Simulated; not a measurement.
# BPd2: structure and electronic properties, part 2 of 4

Aim: for BPd2, relax cell and atoms, compute bands, density of states and charges and compare with the cell as listed.

DFT PBE, scalar-relativistic, plane waves, PAW. Earlier steps stand in the parts before.

## 3. Relaxing cell and atoms

File input.yaml:

```yaml
crystal:
  lattice:
    - [4.6918, 0.0, 0.0]
    - [0.0, 5.1271, 0.0]
    - [0.0, 0.0, 3.1096]
  atoms:
    - { symbol: B, position: [0.0, 0.0, 0.0] }
    - { symbol: B, position: [0.5, 0.5, 0.5] }
    - { symbol: Pd, position: [0.25, 0.34489, 0.0] }
    - { symbol: Pd, position: [0.75, 0.65511, 0.0] }
    - { symbol: Pd, position: [0.75, 0.15511, 0.5] }
    - { symbol: Pd, position: [0.25, 0.84489, 0.5] }
basis:
  ecutwfc: 420
kpoints:
  mp_grid: { grid: [8, 8, 12] }
hamiltonian:
  xc: pbe
scf:
  occupations: { method: gaussian, width: 0.1 }
output:
  forces: true
  stress: true
  eigenvalues: true
  write_density: true
  write_potential: true
  elf: true
  volumetric_format: npy
relax:
  adjacent_minimum: "off"
  f_tol: 0.005
  max_steps: 80
  cell: { stress_tol: 0.05 }
```

The run is started by

```
$ dft run input.yaml --threads 1 --pin off --max-ram 2560MiB --backend cpu --events-out ev --progress --plain --runs-dir out
```

What it wrote:

```text
Warning: RAYON_NUM_THREADS=1 ignored (pool sized by the plan → 1); use --threads N
Engine: dft, x86_64-unknown-linux-gnu
Pseudopotentials: kind: paw
Pseudopotential: B, paw, valence charge 3, recommended cutoff 420 eV (normal), B.paw
Pseudopotential: Pd, paw, valence charge 18, recommended cutoff 420 eV (normal), Pd.paw
Functional definition: PBE
  parameter kappa = 0.804
  parameter beta = 0.06672455060314922
  exchange = pbe_x(kappa = kappa, mu = beta*pi^2/3)
  correlation = pbe_c(beta = beta)
Crystal: 6 atoms, lattice volume = 74.802 Å³
Basis set: ecut = 420 eV, 1477 PW (Γ), exchange–correlation on 64×72×48 points (8 copies of the dense FFT grid, shifted against one another)
Bands: 47, of which v1, the nominal top of the filled ones, is band 39 counted from 1 (38 counted from 0)
Symmetry: 8 space group operations
Space group: Pnnm (ITA 58), of the structure as read, at distance tolerance 4.2e-5 Å
k-points: 175 of 768
Non-local potential: B, projectors of the file, l = 0: 2, l = 1: 2, l = 2: 1
Non-local potential: Pd, projectors of the file, l = 0: 2, l = 1: 2, l = 2: 2, l = 3: 1
PAW form: soft (Blöchl's): semilocal exchange-correlation on the pseudo side does not see the compensation charge
PAW one-centre angular grid: B, 110 points (default); XC on 64 Gauss nodes
PAW one-centre angular grid: Pd, 590 points (default); XC on 64 Gauss nodes
Initial density: superposition of atomic densities (neutral atoms: chi_scale 0, normalization atom), corrected by the library's trained network
Initial wavefunctions: pseudopotential atomic-orbital guess
Functional: x = pbe(κ = 0.804, μ = 0.2195149727645171), c = pbe(β = 0.06672455060314922)
SCF iter   1: F=—  HF=-28204.831976 eV  |F-HF|=—  |Δ(HF+E_count)|=         —  Δρ=5.21e-3  dr2=8.99e-3  ethr=1.77e-3  ⟨swp⟩=5.5  Hψ=30272  notcnv=0  defer=95
preconditioner: auto → Kerker (q_TF=auto, 2.747 Å⁻¹)  [metal: Δε(μ)=0.016 eV  Ē_g=8.494 eV  σ=0.100 eV  W_gap=0.09  n_scr=30 (ndim 8)  ℏωp=29.1 eV  f_vac=0.000  D(μ)=1.59/eV (n_scr^D=8)]
SCF iter   2: F=—  HF=-28204.831823 eV  |F-HF|=—  |Δ(HF+E_count)|=   1.53e-4  Δρ=2.69e-3  dr2=2.27e-3  ethr=1.15e-5  ⟨swp⟩=1.0  Hψ=9637  notcnv=0  defer=101
SCF iter   3: F=—  HF=-28204.832012 eV  |F-HF|=—  |Δ(HF+E_count)|=   1.89e-4  Δρ=4.28e-4  dr2=1.23e-4  ethr=2.91e-6  ⟨swp⟩=2.4  Hψ=12730  notcnv=0  defer=101
SCF iter   4: F=—  HF=-28204.831999 eV  |F-HF|=—  |Δ(HF+E_count)|=   1.32e-5  Δρ=1.05e-4  dr2=1.12e-5  ethr=1.58e-7  ⟨swp⟩=2.0  Hψ=11123  notcnv=0  defer=101
SCF iter   5: F=—  HF=-28204.831953 eV  |F-HF|=—  |Δ(HF+E_count)|=   4.63e-5  Δρ=3.31e-5  dr2=1.04e-6  ethr=1.44e-8  ⟨swp⟩=2.5  Hψ=11334  notcnv=0  defer=101
SCF iter   6: F=-28204.831953 eV  HF=-28204.831953 eV  |F-HF|=1.22e-9  |Δ(HF+E_count)|=   3.98e-8  Δρ=8.71e-6  dr2=4.32e-8  ethr=1.28e-10  ⟨swp⟩=10.3  Hψ=55292  notcnv=0
SCF 1 converged in 6 iterations: F = -28204.831953 eV  dr2 = 4.32e-8
relax step   1: F+E_penalty+E_count = -28204.83195284 eV  Δ(F+E_penalty+E_count) = +0.000e0 eV  max|allowed force component| = 4.913e-2 eV/Å  Δτ_max = 0.0000 Å  P = +6.386 GPa  Ω = 74.802 Å³  (6 SCF iters, dr2 threshold 1.00e-7 eV, accepted)
Crystal: 6 atoms, lattice volume = 77.644 Å³
Basis set: ecut = 420 eV, 1509 PW (Γ), exchange–correlation on 64×72×48 points (8 copies of the dense FFT grid, shifted against one another)
Initial density: handed on by an earlier stage of this run
Initial wavefunctions: those handed on with the density
iter 1 solved again at ethr=1.21e-4 eV; its pass at ethr=3.10e-3 eV (dr2=9.43e-2 eV) is discarded
SCF iter   1: F=—  HF=-28204.907776 eV  |F-HF|=—  |Δ(HF+E_count)|=         —  Δρ=9.56e-3  dr2=9.48e-2  ethr=1.21e-4  ⟨swp⟩=1.0  Hψ=38516  notcnv=0
preconditioner: auto → Kerker (q_TF=auto, 2.730 Å⁻¹)  [metal: Δε(μ)=0.010 eV  Ē_g=8.257 eV  σ=0.100 eV  W_gap=0.06  n_scr=30 (ndim 8)  ℏωp=28.6 eV  f_vac=0.000  D(μ)=1.63/eV (n_scr^D=8)]
SCF iter   2: F=—  HF=-28204.891601 eV  |F-HF|=—  |Δ(HF+E_count)|=   1.62e-2  Δρ=5.39e-3  dr2=3.16e-2  ethr=1.21e-4  ⟨swp⟩=1.0  Hψ=8225  notcnv=0
SCF iter   3: F=—  HF=-28204.883452 eV  |F-HF|=—  |Δ(HF+E_count)|=   8.15e-3  Δρ=8.22e-4  dr2=5.53e-4  ethr=4.05e-5  ⟨swp⟩=2.0  Hψ=11944  notcnv=0
SCF iter   4: F=—  HF=-28204.883321 eV  |F-HF|=—  |Δ(HF+E_count)|=   1.31e-4  Δρ=1.88e-4  dr2=1.88e-5  ethr=7.09e-7  ⟨swp⟩=2.0  Hψ=12179  notcnv=0
SCF iter   5: F=—  HF=-28204.883322 eV  |F-HF|=—  |Δ(HF+E_count)|=   1.14e-6  Δρ=6.60e-5  dr2=2.52e-6  ethr=2.41e-8  ⟨swp⟩=2.1  Hψ=12182  notcnv=0
SCF iter   6: F=-28204.883322 eV  HF=-28204.883322 eV  |F-HF|=2.29e-8  |Δ(HF+E_count)|=   1.77e-7  Δρ=1.59e-5  dr2=1.66e-7  ethr=7.69e-10  ⟨swp⟩=9.7  Hψ=55440  notcnv=0
SCF 2 converged in 6 iterations: F = -28204.883322 eV  dr2 = 1.66e-7
relax step   2: F+E_penalty+E_count = -28204.88332240 eV  Δ(F+E_penalty+E_count) = -5.137e-2 eV  max|allowed force component| = 2.314e-2 eV/Å  Δτ_max = 0.0285 Å  P = -0.495 GPa  Ω = 77.644 Å³  energy of the carried Pulay correction = -2.303e-3 eV  (6 SCF iters, dr2 threshold 6.00e-7 eV, accepted)
Crystal: 6 atoms, lattice volume = 77.482 Å³
Basis set: ecut = 420 eV, 1501 PW (Γ), exchange–correlation on 64×72×48 points (8 copies of the dense FFT grid, shifted against one another)
iter 1 solved again at ethr=4.67e-7 eV; its pass at ethr=3.10e-3 eV (dr2=3.64e-4 eV) is discarded
SCF iter   1: F=—  HF=-28204.884068 eV  |F-HF|=—  |Δ(HF+E_count)|=         —  Δρ=6.52e-4  dr2=3.79e-4  ethr=4.67e-7  ⟨swp⟩=2.0  Hψ=31769  notcnv=0
preconditioner: auto → Kerker (q_TF=auto, 2.731 Å⁻¹)  [metal: Δε(μ)=0.011 eV  Ē_g=8.235 eV  σ=0.100 eV  W_gap=0.06  n_scr=30 (ndim 8)  ℏωp=28.6 eV  f_vac=0.000  D(μ)=1.71/eV (n_scr^D=10)]
SCF iter   2: F=—  HF=-28204.883961 eV  |F-HF|=—  |Δ(HF+E_count)|=   1.07e-4  Δρ=3.50e-4  dr2=1.11e-4  ethr=4.67e-7  ⟨swp⟩=1.0  Hψ=8225  notcnv=0
SCF iter   3: F=—  HF=-28204.883931 eV  |F-HF|=—  |Δ(HF+E_count)|=   3.02e-5  Δρ=6.81e-5  dr2=4.90e-6  ethr=1.42e-7  ⟨swp⟩=2.1  Hψ=10450  notcnv=0
iter 4 did not close the SCF: its close was put off for the readings that it lacked (scf_convergence_deferred on its scf_iter line)
SCF iter   4: F=-28204.883930 eV  HF=-28204.883930 eV  |F-HF|=1.83e-8  |Δ(HF+E_count)|=   1.21e-6  Δρ=1.35e-5  dr2=9.41e-8  ethr=6.28e-9  ⟨swp⟩=2.2  Hψ=11906  notcnv=0
iter 5 did not close the SCF: its close was put off for the readings that it lacked (scf_convergence_deferred on its scf_iter line)
SCF iter   5: F=-28204.883930 eV  HF=-28204.883930 eV  |F-HF|=3.53e-10  |Δ(HF+E_count)|=   7.37e-9  Δρ=2.60e-6  dr2=2.20e-9  ethr=1.21e-10  ⟨swp⟩=2.0  Hψ=12196  notcnv=0
SCF iter   6: F=-28204.883930 eV  HF=-28204.883930 eV  |F-HF|=8.37e-11  |Δ(HF+E_count)|=  8.91e-10  Δρ=7.44e-7  dr2=2.98e-10  ethr=2.82e-12  ⟨swp⟩=4.0  Hψ=41099  notcnv=0
SCF 3 converged in 6 iterations: F = -28204.883930 eV  dr2 = 2.98e-10
relax step   3: F+E_penalty+E_count = -28204.88392973 eV  Δ(F+E_penalty+E_count) = -6.073e-4 eV  max|allowed force component| = 7.832e-3 eV/Å  Δτ_max = 0.0016 Å  P = -0.079 GPa  Ω = 77.482 Å³  energy of the carried Pulay correction = -2.174e-3 eV  (6 SCF iters, dr2 threshold 6.00e-7 eV, accepted)
Crystal: 6 atoms, lattice volume = 77.455 Å³
iter 1 solved again at ethr=6.03e-8 eV; its pass at ethr=3.10e-3 eV (dr2=4.70e-5 eV) is discarded
SCF iter   1: F=—  HF=-28204.884057 eV  |F-HF|=—  |Δ(HF+E_count)|=         —  Δρ=2.73e-4  dr2=3.84e-5  ethr=6.03e-8  ⟨swp⟩=2.1  Hψ=31380  notcnv=0
preconditioner: auto → Kerker (q_TF=auto, 2.731 Å⁻¹)  [metal: Δε(μ)=0.005 eV  Ē_g=8.235 eV  σ=0.100 eV  W_gap=0.03  n_scr=30 (ndim 8)  ℏωp=28.6 eV  f_vac=0.000  D(μ)=1.70/eV (n_scr^D=10)]
SCF iter   2: F=—  HF=-28204.884004 eV  |F-HF|=—  |Δ(HF+E_count)|=   5.31e-5  Δρ=1.51e-4  dr2=1.24e-5  ethr=4.93e-8  ⟨swp⟩=1.0  Hψ=8225  notcnv=0
SCF iter   3: F=—  HF=-28204.884001 eV  |F-HF|=—  |Δ(HF+E_count)|=   3.65e-6  Δρ=2.13e-5  dr2=3.53e-7  ethr=1.58e-8  ⟨swp⟩=2.1  Hψ=12019  notcnv=0
iter 4 did not close the SCF: its close was put off for the readings that it lacked (scf_convergence_deferred on its scf_iter line)
SCF iter   4: F=-28204.884001 eV  HF=-28204.884001 eV  |F-HF|=2.74e-9  |Δ(HF+E_count)|=   5.65e-8  Δρ=6.16e-6  dr2=1.52e-8  ethr=4.52e-10  ⟨swp⟩=2.0  Hψ=12181  notcnv=0
iter 5 did not close the SCF: its close was put off for the readings that it lacked (scf_convergence_deferred on its scf_iter line)
SCF iter   5: F=-28204.884001 eV  HF=-28204.884001 eV  |F-HF|=2.44e-10  |Δ(HF+E_count)|=   4.73e-9  Δρ=1.30e-6  dr2=6.88e-10  ethr=1.94e-11  ⟨swp⟩=2.3  Hψ=12874  notcnv=0
SCF iter   6: F=-28204.884001 eV  HF=-28204.884001 eV  |F-HF|=0.00e0  |Δ(HF+E_count)|=  3.49e-10  Δρ=4.84e-7  dr2=1.18e-10  ethr=1.00e-12  ⟨swp⟩=4.0  Hψ=38628  notcnv=0
SCF 4 converged in 6 iterations: F = -28204.884001 eV  dr2 = 1.18e-10
relax step   4: F+E_penalty+E_count = -28204.88400057 eV  Δ(F+E_penalty+E_count) = -7.084e-5 eV  max|allowed force component| = 9.331e-4 eV/Å  Δτ_max = 0.0010 Å  P = +0.012 GPa  Ω = 77.455 Å³  energy of the carried Pulay correction = -2.153e-3 eV  (6 SCF iters, dr2 threshold 4.35e-8 eV, accepted)
Initial wavefunctions: pseudopotential atomic-orbital guess (no wavefunctions were taken with the density)
iter 1 solved again at ethr=1.13e-8 eV; its pass at ethr=3.10e-3 eV (dr2=8.79e-6 eV) is discarded
SCF iter   1: F=—  HF=-28204.885989 eV  |F-HF|=—  |Δ(HF+E_count)|=         —  Δρ=2.55e-4  dr2=2.11e-6  ethr=1.13e-8  ⟨swp⟩=3.7  Hψ=52899  notcnv=0
preconditioner: auto → Kerker (q_TF=auto, 2.731 Å⁻¹)  [metal: Δε(μ)=0.005 eV  Ē_g=8.236 eV  σ=0.100 eV  W_gap=0.03  n_scr=30 (ndim 8)  ℏωp=28.6 eV  f_vac=0.000  D(μ)=1.70/eV (n_scr^D=10)]
SCF iter   2: F=—  HF=-28204.886070 eV  |F-HF|=—  |Δ(HF+E_count)|=   8.14e-5  Δρ=1.30e-4  dr2=5.13e-7  ethr=2.71e-9  ⟨swp⟩=2.0  Hψ=14385  notcnv=0
SCF iter   3: F=—  HF=-28204.886111 eV  |F-HF|=—  |Δ(HF+E_count)|=   4.11e-5  Δρ=1.14e-5  dr2=7.43e-9  ethr=6.58e-10  ⟨swp⟩=2.8  Hψ=14392  notcnv=0
SCF iter   4: F=—  HF=-28204.886112 eV  |F-HF|=—  |Δ(HF+E_count)|=   2.66e-7  Δρ=8.44e-7  dr2=1.62e-10  ethr=9.53e-12  ⟨swp⟩=2.1  Hψ=11576  notcnv=0
iter 5 did not close the SCF: its close was put off for the readings that it lacked (scf_convergence_deferred on its scf_iter line)
SCF iter   5: F=-28204.886112 eV  HF=-28204.886112 eV  |F-HF|=3.64e-12  |Δ(HF+E_count)|=  5.89e-10  Δρ=1.23e-7  dr2=1.40e-11  ethr=1.00e-12  ⟨swp⟩=1.0  Hψ=8225  notcnv=0
SCF iter   6: F=-28204.886112 eV  HF=-28204.886112 eV  |F-HF|=7.28e-12  |Δ(HF+E_count)|=  7.28e-12  Δρ=3.47e-8  dr2=1.36e-12  ethr=1.00e-12  ⟨swp⟩=4.0  Hψ=31931  notcnv=0
SCF 5 converged in 6 iterations: F = -28204.886112 eV  dr2 = 1.36e-12
relax step   5: F+E_penalty+E_count = -28204.88611158 eV  Δ(F+E_penalty+E_count) = -2.111e-3 eV  max|allowed force component| = 1.152e-3 eV/Å  Δτ_max = 0.0000 Å  P = +0.007 GPa  Ω = 77.455 Å³  stress off target by 4.26e-2 GPa  SCF on the basis re-selected at this cell (its energy is not comparable with the rows above)  (6 SCF iters)
basis re-selected at this cell: Δ(F+E_penalty+E_count) = -2.111e-3 eV, ΔP = -0.006 GPa vs the last step (what re-selecting the basis moved, of the pressure what is left beyond the Pulay correction that the steps carried, after the strain that the cell walked since its last selection, with what the two solves' SCF thresholds leave and, on support functions, any second-order correction that the steps lacked; it is no measure of the basis error at this ecutwfc). This SCF's stress stands 4.26e-2 GPa from its target on what of the cell is left free (relax.cell.stress_tol is 5.00e-2 GPa) and its largest allowed force component is 1.15e-3 eV/Å (relax.f_tol is 5.00e-3 eV/Å): within both
SCF converged after 6 iterations
Free energy (F): -28204.886112 eV
Harris-Foulkes:  -28204.886112 eV  (|F-HF|=7.28e-12)
Internal energy: -28204.877595 eV  (E = F + TS)
E sigma→0 (E₀):  -28204.881853 eV
Entropy (-TS):   -0.008517 eV (-1.419 meV/atom)
Fermi energy:    17.232551 eV
--- Per-component energies (eV) ---
  E_band       = -732.999051
  E_kinetic    = 2145.468874
  E_local      = -8103.783062  (includes V_loc(G=0)·N_el)
  E_nonlocal   = 890.975085
  E_hartree    = 3289.566907
  E_xc         = -738.772764
  E_vxc        = -922.677029  (∫ρ·V_xc dr)
  E_paw        = -15157.438938  (= ΣΔE_a)
  E_vpaw       = -1322.117577  (= ΣTr[D̂ρ^β])
  E_aug_tail   = 0.000868  (compensation charges beyond the density's cutoff)
  E_ewald      = -10530.894564
  E_smearing   = -0.008517  (= −TS)
  E_closure    = -0.000000  (closes the sum)
  Σ components = -28204.886112   (vs F -28204.886112, Δ=0.00e0)
--- Forces (eV/Å), atoms counted from 1 ---
  atom   1  B     -0.00000000     0.00000000     0.00000000
  atom   2  B      0.00000000     0.00000000     0.00000000
  atom   3  Pd     0.00115211     0.00007414    -0.00000000
  atom   4  Pd    -0.00115211    -0.00007414     0.00000000
  atom   5  Pd     0.00115211    -0.00007414    -0.00000000
  atom   6  Pd    -0.00115211     0.00007414     0.00000000
  max |Σ_I F_I| component: 6.94e-18 eV/Å
--- Stress (GPa, compression-positive) ---
        0.042648       0.000000      -0.000000
        0.000000      -0.020331       0.000000
       -0.000000       0.000000      -0.002655
  P = ⅓ Tr σ = 0.0066 GPa (0.066 kbar)
--- Band table (eV; the first three rows and the last of 175) ---
  k-point 0: bands = ["-67.7316", "-67.7113", "-67.7111", "-67.7110", "-33.7542", "-33.6346", "-33.6293", "-33.6092", "-33.5216", "-33.4735", "-33.4727", "-33.4536", "-33.2792", "-33.1822", "-33.1752", "-33.1692", "6.7295", "9.3959", "10.6712", "11.1006", "11.3084", "12.0834", "12.2623", "12.6563", "13.0894", "13.5920", "13.7194", "13.7354", "13.7661", "13.9969", "14.0331", "14.0437", "14.1599", "15.1114", "15.4553", "15.4574", "15.5819", "15.6710", "17.2295", "18.1051", "18.7644", "19.8673", "19.9434", "20.9803", "23.6431", "24.3664", "25.5197"]
  k-point 1: bands = ["-67.7311", "-67.7113", "-67.7111", "-67.7108", "-33.7519", "-33.6364", "-33.6283", "-33.6089", "-33.5237", "-33.4767", "-33.4760", "-33.4581", "-33.2771", "-33.1820", "-33.1767", "-33.1695", "6.8190", "9.3974", "10.7660", "11.1977", "11.2533", "12.1114", "12.3127", "12.6304", "13.0665", "13.4700", "13.5174", "13.6278", "13.8862", "13.8902", "14.0795", "14.2111", "14.2803", "15.1591", "15.1880", "15.4116", "15.5963", "15.8036", "17.3130", "18.3409", "18.8232", "19.6213", "20.0439", "21.0638", "23.6616", "24.0478", "25.6239"]
  k-point 2: bands = ["-67.7296", "-67.7119", "-67.7106", "-67.7104", "-33.7454", "-33.6418", "-33.6255", "-33.6082", "-33.5292", "-33.4857", "-33.4851", "-33.4705", "-33.2711", "-33.1817", "-33.1810", "-33.1704", "7.0764", "9.3847", "11.0336", "11.1227", "11.4622", "12.1813", "12.4449", "12.5444", "13.0014", "13.1983", "13.3314", "13.5066", "13.6292", "14.0835", "14.1822", "14.3453", "14.3988", "15.0534", "15.2495", "15.3297", "15.4677", "16.0157", "17.4689", "18.8387", "18.9503", "19.1417", "20.3120", "21.2502", "22.9849", "24.0489", "25.8798"]
  k-point 174: bands = ["-67.7151", "-67.7151", "-67.7121", "-67.7121", "-33.7097", "-33.7097", "-33.6063", "-33.6063", "-33.5360", "-33.5360", "-33.5144", "-33.5144", "-33.2199", "-33.2199", "-33.1729", "-33.1729", "8.5162", "8.5162", "11.5290", "11.5290", "12.1437", "12.1437", "12.4190", "12.4190", "12.9929", "12.9929", "13.5332", "13.5332", "14.4697", "14.4697", "15.0849", "15.0849", "15.2431", "15.2431", "15.3834", "15.3834", "16.0262", "16.0262", "16.0821", "16.0821", "19.0528", "19.0528", "19.2059", "19.2059", "24.2134", "24.2134", "26.1907"]
--- Relaxed structure (4 steps of the walk, 4 accepted, 1 SCFs on fresh bases) ---
  F+E_penalty+E_count = -28204.88611158 eV   max|allowed force component| = 1.152e-3 eV/Å   (the final SCF, on the basis selected at the relaxed cell)
  cell:  # Å, volume = 77.4553 Å³
    - [4.7673922188195474, -9.650590508160525e-34, 5.468667954624296e-33]
    - [-1.0545961591370014e-33, 5.147897776319455, -2.812256424365337e-33]
    - [4.193034415614907e-33, -1.7056411182162336e-33, 3.156025593278606]
  atoms:
    - { symbol: B, position: [3.851408032757498e-21, -7.401274801933383e-20, -6.699793610455903e-36] }
    - { symbol: B, position: [0.5, 0.5, 0.49999999999999994] }
    - { symbol: Pd, position: [0.2559324855137371, 0.3429776531511474, 3.8278288568566535e-34] }
    - { symbol: Pd, position: [0.744067514486263, 0.6570223468488524, -6.081766946525056e-34] }
    - { symbol: Pd, position: [0.7559324855137369, 0.1570223468488525, 0.49999999999999994] }
    - { symbol: Pd, position: [0.24406751448626296, 0.8429776531511475, 0.49999999999999994] }
```

It took 2 min on 1 thread of Intel Xeon Platinum 8488C (Sapphire Rapids), shared host; peak memory 0.77 GiB.

The steps of the relaxation:

| step | E - E(step 1) (eV/cell) | largest force component (eV/Å) | pressure (GPa) | volume (Å³) |
| --- | --- | --- | --- | --- |
| 1 | 0.0000 | 0.0491 | 6.39 | 74.80 |
| 2 | -0.0514 | 0.0231 | -0.50 | 77.64 |
| 3 | -0.0520 | 0.0078 | -0.08 | 77.48 |
| 4 | -0.0520 | 0.0009 | 0.01 | 77.46 |
| 5 | -0.0542 | 0.0012 | 0.01 | 77.46 |

Step 1 is the start. Step 5 repeats the geometry before it on a plane-wave basis chosen anew for that cell, so its energy need not be comparable with the rows above.

|  | before | after | change |
| --- | --- | --- | --- |
| a (Å) | 4.692 | 4.767 | +1.6 % |
| b (Å) | 5.127 | 5.148 | +0.4 % |
| c (Å) | 3.110 | 3.156 | +1.5 % |
| volume (Å³/atom) | 12.47 | 12.91 | +3.5 % |
| shortest distance (Å) | 2.104 | 2.121 | +0.8 % |
| space group (0.01 Å) | Pnnm | Pnnm | same |

The run keeps the 8 symmetry operations of the start, so it could not have lowered the symmetry.

Density in a lattice plane of the grid's cell (edges 4.77 and 5.15 Å, at 0.000 of the third edge), which holds B and Pd.

Ten even steps from '0' (0.07 e/Å³) to '9' (13.55 e/Å³):
```
0000000000000000000000
0000000000000000000000
0000000000000000000000
0000000000000001221000
0000000000000024654200
0000000000000147987410
0000000000000258998410
0000000000000147886310
0000000000000013443100
0000011000000000110000
0001344310000000000000
0013688741000000000000
0014899852000000000000
0014789741000000000000
0002456420000000000000
0000122100000000000000
0000000000000000000000
0000000000000000000000
0000000000000000000000
0000000000000000000000
```
Columns run along the first of these edges and rows up along the second, over one cell in 22 and 20 even steps from the bottom left corner. Atoms in the plane (fractional): B at (0.00, 1.00), Pd at (0.26, 0.34), Pd at (0.74, 0.66).

ELF in the same plane.

Values, 12 rows by 12 columns:
```
0.26 0.48 0.54 0.29 0.17 0.14 0.14 0.15 0.18 0.28 0.55 0.56
0.57 0.52 0.35 0.20 0.15 0.16 0.17 0.20 0.31 0.36 0.35 0.47
0.27 0.28 0.20 0.16 0.16 0.17 0.18 0.36 0.53 0.49 0.51 0.33
0.19 0.18 0.17 0.16 0.17 0.19 0.19 0.48 0.48 0.24 0.51 0.45
0.18 0.17 0.17 0.17 0.15 0.19 0.19 0.38 0.54 0.47 0.53 0.37
0.18 0.21 0.37 0.45 0.33 0.17 0.21 0.17 0.33 0.45 0.37 0.21
0.18 0.37 0.53 0.47 0.54 0.38 0.19 0.19 0.15 0.17 0.17 0.17
0.19 0.45 0.51 0.24 0.48 0.48 0.19 0.19 0.17 0.16 0.17 0.18
0.27 0.33 0.51 0.49 0.53 0.36 0.18 0.17 0.16 0.16 0.20 0.28
0.57 0.47 0.35 0.36 0.31 0.20 0.17 0.16 0.15 0.20 0.35 0.52
0.26 0.56 0.55 0.28 0.18 0.15 0.14 0.14 0.17 0.29 0.54 0.48
0.02 0.20 0.60 0.36 0.19 0.13 0.11 0.13 0.19 0.36 0.60 0.20
```
Columns run along the first of these edges and rows up along the second, over one cell in 12 and 12 even steps from the bottom left corner. Atoms in the plane (fractional): B at (0.00, 1.00), Pd at (0.26, 0.34), Pd at (0.74, 0.66).

Both are smooth fields of the valence electrons: close to the nuclei they are not physical.

Maxima of ELF outside the ion cores: 0.66 on the B–Pd line, 0.7 Å from B.

(Part 2 of 4 ends here.)
